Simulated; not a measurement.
# Hf2S: a closer look at a trial structure

This session takes a relaxed cell of Hf2S and sets out to see whether it has a gap, which orbitals make up the states near it and how charge is shared, tighten the relaxation and compute its phonons.

Program: an electronic-structure code. Level of theory: DFT PBE, scalar-relativistic, plane waves, PAW. These are calculated values, not measurements.

1 further run of the same task is left out (set aside as unsound or not needed).

## (1) The structure to begin with

It takes space group P6_3/mmc (No. 194, hexagonal). The conventional cell has a = 3.388 Å, b = 3.388 Å, c = 11.805 Å, α = 90.00°, β = 90.00°, γ = 120.00°. Hf (site symmetry 3m) is surrounded by 3 S at 2.63 Å. S (site symmetry -6m2) is surrounded by 6 Hf at 2.63 Å.

Structure file:

```cif
data_structure
_symmetry_space_group_name_H-M 'P6_3/mmc'
_symmetry_Int_Tables_number 194
_cell_length_a 3.3880
_cell_length_b 3.3880
_cell_length_c 11.8045
_cell_angle_alpha 90.000
_cell_angle_beta 90.000
_cell_angle_gamma 120.000
_cell_volume 117.35
loop_
_atom_site_label
_atom_site_type_symbol
_atom_site_symmetry_multiplicity
_atom_site_Wyckoff_symbol
_atom_site_fract_x
_atom_site_fract_y
_atom_site_fract_z
_atom_site_occupancy
Hf1 Hf 4 f 0.66667 0.33333 0.89938 1
S1 S 2 b 0.00000 0.00000 0.75000 1
```

At a tolerance of 0.05 Å it has space group P6_3/mmc (No. 194); it has 19.56 Å³/atom, an uncorrected energy of -1.03 eV/atom over the elements.

## (2) Static run: bands, density of states and charges

Contents of input.yaml:

```yaml
crystal:
  lattice:
    - [3.3879991452, -2.9e-09, 0.0]
    - [-1.6939995701, 2.9340933292, 0.0]
    - [0.0, 0.0, 11.8045448204]
  atoms:
    - { symbol: Hf, position: [0.6666666667, 0.3333333333, 0.899377667] }
    - { symbol: Hf, position: [0.3333333333, 0.6666666667, 0.399377667] }
    - { symbol: Hf, position: [0.6666666667, 0.3333333333, 0.600622333] }
    - { symbol: Hf, position: [0.3333333333, 0.6666666667, 0.100622333] }
    - { symbol: S, position: [0.0, 0.0, 0.75] }
    - { symbol: S, position: [0.0, 0.0, 0.25] }
basis:
  ecutwfc: 420
kpoints:
  mp_grid: { grid: [12, 12, 4] }
  band_path:
    path:
      - [[0.0, 0.0, 0.0], [0.5, 0.0, 0.0], [0.33333333, 0.33333333, 0.0], [0.0, 0.0, 0.0], [0.0, 0.0, 0.5], [0.5, 0.0, 0.5], [0.33333333, 0.33333333, 0.5], [0.0, 0.0, 0.5]]
      - [[0.5, 0.0, 0.5], [0.5, 0.0, 0.0]]
      - [[0.33333333, 0.33333333, 0.5], [0.33333333, 0.33333333, 0.0]]
    npoints: 14
hamiltonian:
  xc: pbe
scf:
  occupations: { method: gaussian, width: 0.1 }
  n_extra_bands: 15
output:
  forces: true
  stress: true
  eigenvalues: true
  populations: true
  dos: { projected: true, de: 0.02, nscf_kmesh: { grid: [15, 15, 5] } }
  bader: true
  write_density: true
  write_potential: true
  elf: true
  volumetric_format: npy
```

Command:

```console
$ dft run input.yaml --threads 1 --pin off --max-ram 2560MiB --backend cpu --events-out ev --progress --plain --runs-dir out
```

Log:

```text
Warning: RAYON_NUM_THREADS=1 ignored (pool sized by the plan → 1); use --threads N
scf.n_extra_bands = 15 over 58 filled bands (N_el = 116.0): the run solves 73 bands
Engine: dft, x86_64-unknown-linux-gnu
Pseudopotentials: kind: paw
Pseudopotential: Hf, paw, valence charge 26, recommended cutoff 420 eV (normal), Hf.paw
Pseudopotential: S, paw, valence charge 6, recommended cutoff 420 eV (normal), S.paw
Functional definition: PBE
  parameter kappa = 0.804
  parameter beta = 0.06672455060314922
  exchange = pbe_x(kappa = kappa, mu = beta*pi^2/3)
  correlation = pbe_c(beta = beta)
Crystal: 6 atoms, lattice volume = 117.346 Å³
Basis set: ecut = 420 eV, 2331 PW (Γ), exchange–correlation on 48×48×160 points (8 copies of the dense FFT grid, shifted against one another)
Bands: 73, of which v1, the nominal top of the filled ones, is band 58 counted from 1 (57 counted from 0)
Symmetry: 24 space group operations
Space group: P63/mmc (ITA 194), of the structure as read, at distance tolerance 4.9e-5 Å
k-points: 57 of 576
Non-local potential: Hf, projectors of the file, l = 0: 3, l = 1: 2, l = 2: 2, l = 3: 3
Non-local potential: S, projectors of the file, l = 0: 2, l = 1: 2, l = 2: 2
PAW form: soft (Blöchl's): semilocal exchange-correlation on the pseudo side does not see the compensation charge
PAW one-centre angular grid: Hf, 590 points (default); XC on 64 Gauss nodes
PAW one-centre angular grid: S, 110 points (default); XC on 64 Gauss nodes
Initial density: superposition of atomic densities (neutral atoms: chi_scale 0, normalization atom), corrected by the library's trained network
Initial wavefunctions: pseudopotential atomic-orbital guess
Functional: x = pbe(κ = 0.804, μ = 0.2195149727645171), c = pbe(β = 0.06672455060314922)
SCF iter   1: F=—  HF=-64695.729737 eV  |F-HF|=—  |Δ(HF+E_count)|=         —  Δρ=4.82e-3  dr2=3.73e-2  ethr=1.77e-3  ⟨swp⟩=5.1  Hψ=13566  notcnv=0  defer=26
preconditioner: auto → Kerker (q_TF=auto, 2.723 Å⁻¹)  [metal: Δε(μ)=0.021 eV  Ē_g=17.581 eV  σ=0.100 eV  W_gap=0.12  n_scr=52 (ndim 8)  ℏωp=35.6 eV  f_vac=0.000  D(μ)=3.03/eV (n_scr^D=14)]
SCF iter   2: F=—  HF=-64695.727506 eV  |F-HF|=—  |Δ(HF+E_count)|=   2.23e-3  Δρ=3.10e-3  dr2=1.88e-2  ethr=3.22e-5  ⟨swp⟩=1.9  Hψ=5026  notcnv=0  defer=40
SCF iter   3: F=—  HF=-64695.725006 eV  |F-HF|=—  |Δ(HF+E_count)|=   2.50e-3  Δρ=7.30e-4  dr2=1.88e-3  ethr=1.62e-5  ⟨swp⟩=2.0  Hψ=6097  notcnv=0  defer=40
SCF iter   4: F=—  HF=-64695.724370 eV  |F-HF|=—  |Δ(HF+E_count)|=   6.36e-4  Δρ=5.08e-4  dr2=6.16e-4  ethr=1.62e-6  ⟨swp⟩=2.0  Hψ=5983  notcnv=0  defer=40
SCF iter   5: F=—  HF=-64695.724325 eV  |F-HF|=—  |Δ(HF+E_count)|=   4.50e-5  Δρ=2.11e-4  dr2=5.70e-5  ethr=5.31e-7  ⟨swp⟩=3.0  Hψ=6635  notcnv=0  defer=40
SCF iter   6: F=—  HF=-64695.724350 eV  |F-HF|=—  |Δ(HF+E_count)|=   2.53e-5  Δρ=5.45e-5  dr2=5.64e-6  ethr=4.91e-8  ⟨swp⟩=2.0  Hψ=4897  notcnv=0  defer=40
SCF iter   7: F=—  HF=-64695.724350 eV  |F-HF|=—  |Δ(HF+E_count)|=   3.83e-7  Δρ=1.26e-5  dr2=2.36e-7  ethr=4.87e-9  ⟨swp⟩=2.0  Hψ=6115  notcnv=0  defer=40
SCF iter   8: F=-64695.724350 eV  HF=-64695.724350 eV  |F-HF|=1.22e-8  |Δ(HF+E_count)|=   2.24e-8  Δρ=3.51e-6  dr2=1.39e-8  ethr=8.62e-11  ⟨swp⟩=13.1  Hψ=32092  notcnv=0
SCF 1 converged in 8 iterations: F = -64695.724350 eV  dr2 = 1.39e-8
NSCF: frozen V_eff on 129 k-points
NSCF: frozen V_eff on 81 k-points
SCF converged after 8 iterations
Free energy (F): -64695.724350 eV
Harris-Foulkes:  -64695.724350 eV  (|F-HF|=1.22e-8)
Internal energy: -64695.708839 eV  (E = F + TS)
E sigma→0 (E₀):  -64695.716595 eV
Entropy (-TS):   -0.015511 eV (-2.585 meV/atom)
Fermi energy:    18.203756 eV
--- Per-component energies (eV) ---
  E_band       = 38.568225
  E_kinetic    = 1909.222995
  E_local      = -22393.789318  (includes V_loc(G=0)·N_el)
  E_nonlocal   = -4921.947087
  E_hartree    = 10500.789329
  E_xc         = -1395.952391
  E_vxc        = -1242.025611  (∫ρ·V_xc dr)
  E_paw        = -28909.167808  (= ΣΔE_a)
  E_vpaw       = 5685.545358  (= ΣTr[D̂ρ^β])
  E_aug_tail   = -0.000002  (compensation charges beyond the density's cutoff)
  E_ewald      = -19484.864557
  E_smearing   = -0.015511  (= −TS)
  E_closure    = -0.000000  (closes the sum)
  Σ components = -64695.724350   (vs F -64695.724350, Δ=0.00e0)
--- Forces (eV/Å), atoms counted from 1 ---
  atom   1  Hf    -0.00000000     0.00000000     0.00087249
  atom   2  Hf     0.00000000    -0.00000000     0.00087249
  atom   3  Hf    -0.00000000     0.00000000    -0.00087249
  atom   4  Hf     0.00000000    -0.00000000    -0.00087249
  atom   5  S      0.00000000    -0.00000000     0.00000000
  atom   6  S      0.00000000     0.00000000     0.00000000
  max |Σ_I F_I| component: 1.85e-17 eV/Å
--- Stress (GPa, compression-positive) ---
       -0.012545       0.000000       0.000000
        0.000000      -0.012545       0.000000
        0.000000       0.000000       0.000030
  P = ⅓ Tr σ = -0.0084 GPa (-0.084 kbar)
--- Band table (eV; the first three rows and the last of 57) ---
  k-point 0: bands = ["-44.1152", "-44.1125", "-44.0728", "-44.0700", "-13.1273", "-13.0177", "-12.7026", "-12.6306", "-12.6306", "-12.6219", "-12.6219", "-12.5832", "-12.5378", "-12.5378", "-12.5289", "-12.5289", "2.7766", "2.8872", "5.9145", "5.9156", "5.9156", "5.9248", "5.9268", "5.9268", "5.9270", "5.9270", "5.9321", "5.9321", "5.9374", "5.9398", "5.9489", "5.9546", "5.9578", "5.9578", "5.9579", "5.9583", "5.9583", "5.9617", "5.9636", "5.9636", "5.9704", "5.9704", "5.9952", "5.9953", "5.9987", "5.9988", "10.3303", "11.2474", "13.5820", "14.7141", "14.7141", "14.8919", "14.8919", "15.1656", "16.5270", "18.0198", "18.1332", "18.6267", "18.6267", "18.7136", "18.7136", "18.9847", "18.9847", "20.0505", "20.0505", "20.6667", "20.9195", "20.9195", "21.2328", "21.3269", "21.3269", "21.9830", "21.9830"]
  k-point 1: bands = ["-44.1148", "-44.1129", "-44.0723", "-44.0704", "-13.1144", "-13.0384", "-12.6805", "-12.6294", "-12.6294", "-12.6233", "-12.6233", "-12.5975", "-12.5364", "-12.5364", "-12.5301", "-12.5301", "2.7924", "2.8706", "5.9154", "5.9168", "5.9168", "5.9224", "5.9241", "5.9241", "5.9283", "5.9283", "5.9314", "5.9314", "5.9383", "5.9410", "5.9479", "5.9528", "5.9590", "5.9590", "5.9594", "5.9594", "5.9596", "5.9621", "5.9635", "5.9635", "5.9690", "5.9690", "5.9952", "5.9953", "5.9987", "5.9988", "10.4341", "11.0649", "13.8404", "14.7385", "14.7385", "14.8642", "14.8642", "14.9311", "16.6578", "17.4644", "18.5656", "18.5656", "18.6547", "18.6547", "18.7857", "19.2330", "19.2330", "20.1165", "20.1165", "20.2262", "20.6039", "20.6039", "21.1277", "21.1277", "21.6834", "22.3545", "22.3545"]
  k-point 2: bands = ["-44.1139", "-44.1139", "-44.0713", "-44.0713", "-13.0800", "-13.0800", "-12.6354", "-12.6354", "-12.6264", "-12.6264", "-12.6264", "-12.6264", "-12.5331", "-12.5331", "-12.5331", "-12.5331", "2.8312", "2.8312", "5.9184", "5.9184", "5.9201", "5.9201", "5.9201", "5.9201", "5.9298", "5.9298", "5.9298", "5.9298", "5.9403", "5.9403", "5.9494", "5.9494", "5.9603", "5.9603", "5.9603", "5.9603", "5.9617", "5.9617", "5.9656", "5.9656", "5.9656", "5.9656", "5.9952", "5.9952", "5.9987", "5.9987", "10.7149", "10.7149", "14.3963", "14.3963", "14.7997", "14.7997", "14.7997", "14.7997", "16.9866", "16.9866", "18.5680", "18.5680", "18.5680", "18.5680", "19.5292", "19.5292", "19.7357", "19.7357", "19.7357", "19.7357", "20.7333", "20.7333", "20.7333", "20.7333", "22.3646", "22.3646", "22.8014"]
  k-point 56: bands = ["-44.0755", "-44.0755", "-44.0729", "-44.0729", "-12.9670", "-12.9670", "-12.9316", "-12.9316", "-12.9100", "-12.9100", "-12.7325", "-12.7325", "-12.6667", "-12.6667", "-12.6250", "-12.6250", "4.0167", "4.0167", "5.9264", "5.9264", "5.9341", "5.9341", "5.9363", "5.9363", "5.9364", "5.9364", "5.9425", "5.9425", "5.9449", "5.9449", "5.9501", "5.9501", "5.9520", "5.9520", "5.9563", "5.9563", "5.9632", "5.9632", "5.9657", "5.9657", "5.9841", "5.9841", "5.9842", "5.9842", "6.0102", "6.0102", "11.7474", "11.7474", "11.9029", "11.9029", "12.5964", "12.5964", "16.4923", "16.4923", "16.9047", "16.9047", "17.3596", "17.3596", "18.3555", "18.3555", "20.3123", "20.3123", "20.8727", "20.8727", "21.3841", "21.3841", "22.0373", "22.0373", "22.2396", "22.2396", "23.8026", "23.8026", "24.2314"]
--- Löwdin populations: 6 sites ---
  site symbol       q [e]
     0     Hf     25.7911
     1     Hf     25.7911
     2     Hf     25.7911
     3     Hf     25.7911
     4      S      6.1667
     5      S      6.1667
  spilling = 0.004331 (of n_electrons = 116.000000)
--- Bader charges: 6 sites ---
  site symbol  charge [e]  shift [e]
     0     Hf      0.6893     0.0003
     1     Hf      0.6893     0.0003
     2     Hf      0.6893     0.0003
     3     Hf      0.6893     0.0003
     4      S     -1.3786     0.0006
     5      S     -1.3786     0.0006
  estimated error of the sums over rays = 6.1e-4 e
```

Run time: 2.5 min. Hardware: 1 thread of Intel Xeon Platinum 8259CL at 2.50GHz (Skylake/Cascade Lake), shared host; peak memory 0.91 GiB.

Per atom:

```
atom  Löwdin electrons  Bader charge (e)  Bader volume (Å³)
 Hf1             25.79             +0.69               19.3
 Hf2             25.79             +0.69               19.3
 Hf3             25.79             +0.69               19.3
 Hf4             25.79             +0.69               19.3
  S5              6.17             -1.38               20.0
  S6              6.17             -1.38               20.0
```

The Löwdin counts miss 0.50 of the 116 electrons, which the atomic orbitals do not span, so they are no charges.

bands.tsv at the labelled points (eV, zero at the Fermi level; the bands nearest the Fermi level):

| point | band 55 | band 56 | band 57 | band 58 | band 59 | band 60 | band 61 | band 62 |
| --- | --- | --- | --- | --- | --- | --- | --- | --- |
| Γ | -1.68 | -0.18 | -0.07 | 0.42 | 0.42 | 0.51 | 0.51 | 0.78 |
| M | -1.85 | -1.39 | -1.28 | -0.82 | -0.49 | 0.81 | 0.97 | 2.42 |
| K | -1.20 | -1.20 | -0.97 | -0.97 | 0.10 | 0.10 | 1.81 | 2.46 |
| Γ | -1.68 | -0.18 | -0.07 | 0.42 | 0.42 | 0.51 | 0.51 | 0.78 |
| A | -1.22 | -1.22 | 0.36 | 0.36 | 0.36 | 0.36 | 1.32 | 1.32 |
| L | -1.79 | -1.79 | -1.08 | -1.08 | 0.30 | 0.30 | 1.35 | 1.35 |
| H | -1.30 | -1.30 | -0.84 | -0.84 | 0.15 | 0.15 | 2.11 | 2.11 |
| A | -1.22 | -1.22 | 0.36 | 0.36 | 0.36 | 0.36 | 1.32 | 1.32 |
| L | -1.79 | -1.79 | -1.08 | -1.08 | 0.30 | 0.30 | 1.35 | 1.35 |
| M | -1.85 | -1.39 | -1.28 | -0.82 | -0.49 | 0.81 | 0.97 | 2.42 |
| H | -1.30 | -1.30 | -0.84 | -0.84 | 0.15 | 0.15 | 2.11 | 2.11 |
| K | -1.20 | -1.20 | -0.97 | -0.97 | 0.10 | 0.10 | 1.81 | 2.46 |

States per cell in windows of 1 eV, from dos.tsv and pdos.tsv (zero at the Fermi level):

```
from  to  total  Hf 6s  Hf 5d  S 3p
  -7  -6   3.56   0.49   0.67  2.28
  -6  -5   3.73   0.20   0.89  2.53
  -5  -4   2.54   0.11   0.60  1.75
  -4  -3   1.62   0.18   0.45  0.94
  -3  -2   3.06   0.75   1.86  0.31
  -2  -1   5.25   0.48   4.17  0.30
  -1   0   3.03   0.08   2.62  0.13
   0   1   5.04   0.08   4.53  0.12
   1   2   4.01   0.07   3.51  0.19
   2   3   5.59   0.23   4.44  0.42
```

The solved bands begin to run out at 3.8 eV, so nothing above is shown.

A further 93 or so states lie below the table's range.

Density in a lattice plane of the grid's cell (edges 3.39 and 11.80 Å, at 0.000 of the third edge), which holds S.

Values in e/Å³, 12 rows by 6 columns:
```
 0.13  0.15  0.34  0.68  0.34  0.15
 0.59  0.42  0.22  0.19  0.22  0.42
-0.03  1.11  0.39  0.14  0.39  1.11
 0.59  0.42  0.22  0.19  0.22  0.42
 0.13  0.15  0.34  0.68  0.34  0.15
 0.13  0.15  0.18  0.21  0.18  0.15
 0.13  0.15  0.34  0.68  0.34  0.15
 0.59  0.42  0.22  0.19  0.22  0.42
-0.03  1.11  0.39  0.14  0.39  1.11
 0.59  0.42  0.22  0.19  0.22  0.42
 0.13  0.15  0.34  0.68  0.34  0.15
 0.13  0.15  0.18  0.21  0.18  0.15
```
Columns run along the first of these edges and rows up along the second, over one cell in 6 and 12 even steps from the bottom left corner. Atoms in the plane (fractional): S at (0.00, 0.75), S at (0.00, 0.25).

ELF in the same plane.

Ten even steps from ' ' (0.03) to '@' (0.84):
```
++==......==
::....--....
##++......++
%%@@++  ++@@
  %%%%..%%%%
%%@@++  ++@@
##++......++
::....--....
++==......==
##**==::==**
++==......==
::....--....
##++......++
%%@@++  ++@@
  %%%%..%%%%
%%@@++  ++@@
##++......++
::....--....
++==......==
##**==::==**
```
Columns run along the first of these edges and rows up along the second, over one cell in 6 and 20 even steps from the bottom left corner. Atoms in the plane (fractional): S at (0.00, 0.75), S at (0.00, 0.25).

Both are smooth fields of the valence electrons: close to the nuclei they are not physical.

Outside the cores ELF peaks at 0.87 beside S, off the lines to its neighbours, 0.9 Å from S; 0.87 in the shell around S, 0.9 Å from S; 0.85 between the atoms, 1.9 Å from Hf.

## (3) A run with other settings

Contents of input.yaml:

```yaml
crystal:
  lattice:
    - [3.3879991452, -2.9e-09, 0.0]
    - [-1.6939995701, 2.9340933292, 0.0]
    - [0.0, 0.0, 11.8045448204]
  atoms:
    - { symbol: Hf, position: [0.6666666667, 0.3333333333, 0.899377667] }
    - { symbol: Hf, position: [0.3333333333, 0.6666666667, 0.399377667] }
    - { symbol: Hf, position: [0.6666666667, 0.3333333333, 0.600622333] }
    - { symbol: Hf, position: [0.3333333333, 0.6666666667, 0.100622333] }
    - { symbol: S, position: [0.0, 0.0, 0.75] }
    - { symbol: S, position: [0.0, 0.0, 0.25] }
basis:
  ecutwfc: 420
kpoints:
  mp_grid: { grid: [12, 12, 4] }
hamiltonian:
  xc: pbe
  hubbard: { sites: [{ species: Hf, l: d, u_eff: -5.0 }] }
scf:
  occupations: { method: gaussian, width: 0.1 }
  max_iter: 100
output:
  forces: true
  eigenvalues: true
  stress: true
```

Command:

```console
$ dft run input.yaml --threads 1 --pin off --max-ram 2560MiB --backend cpu --events-out ev --progress --plain --runs-dir out
```

Log, cut to the lines that bear on the results:

```text
Warning: RAYON_NUM_THREADS=1 ignored (pool sized by the plan → 1); use --threads N
Hf: projections on atomic orbitals take those of the free atom [Kr 4d10] 4f14 5s2 5p6 5d2 6s2, of charge +0.00 (hamiltonian.pseudopotentials.projection_atoms); the dataset's partial waves leave at most 4.9e-5 of an orbital's norm unspanned inside its sphere
[...]
  atom   3  Hf    -0.00000000     0.00000000     0.04146652
  atom   4  Hf     0.00000000    -0.00000000     0.04146652
  atom   5  S      0.00000000    -0.00000000     0.00000000
  atom   6  S      0.00000000     0.00000000     0.00000000
[...]
--- Stress (GPa, compression-positive) ---
       -4.825098       0.000000       0.000000
        0.000000      -4.825098       0.000000
        0.000000       0.000000      -5.284700
  P = ⅓ Tr σ = -4.9783 GPa (-49.783 kbar)
--- Band table (eV; the first three rows and the last of 57) ---
[...]
Occupation matrices written to <dir>
```

Run time: 47 s. Hardware: 1 thread of Intel Xeon Platinum 8259CL at 2.50GHz (Skylake/Cascade Lake), shared host; peak memory 0.93 GiB.

## (4) Can this result be trusted?

The program finished normally. Convergence says nothing about whether the input makes sense.

In the input, hamiltonian.hubbard.sites is [{species: Hf, l: d, u_eff: -5.0}]. The Hubbard parameter is far from any physical value.

The way back: delete hamiltonian.hubbard.sites.

```
    run     ending                                        energy change  pressure (GPa)  gap (eV)  force (eV/Å)  cycles     time
 step 2  converged                                                    0             0.0      0.00          0.00       8  2.5 min
altered  converged  -3.57 eV/atom (U changed: no physical gain or loss)            -5.0      0.00          0.04      12     47 s
```

Changing the Hubbard U moves the energy by -3.57 eV/atom, and the pressure goes from 0.0 to -5.0 GPa and the largest force goes from 0.00 to 0.04 eV/Å. The U term adds an energy of its own, so the shift says nothing about which run is better.

[end of part 1 of 3]
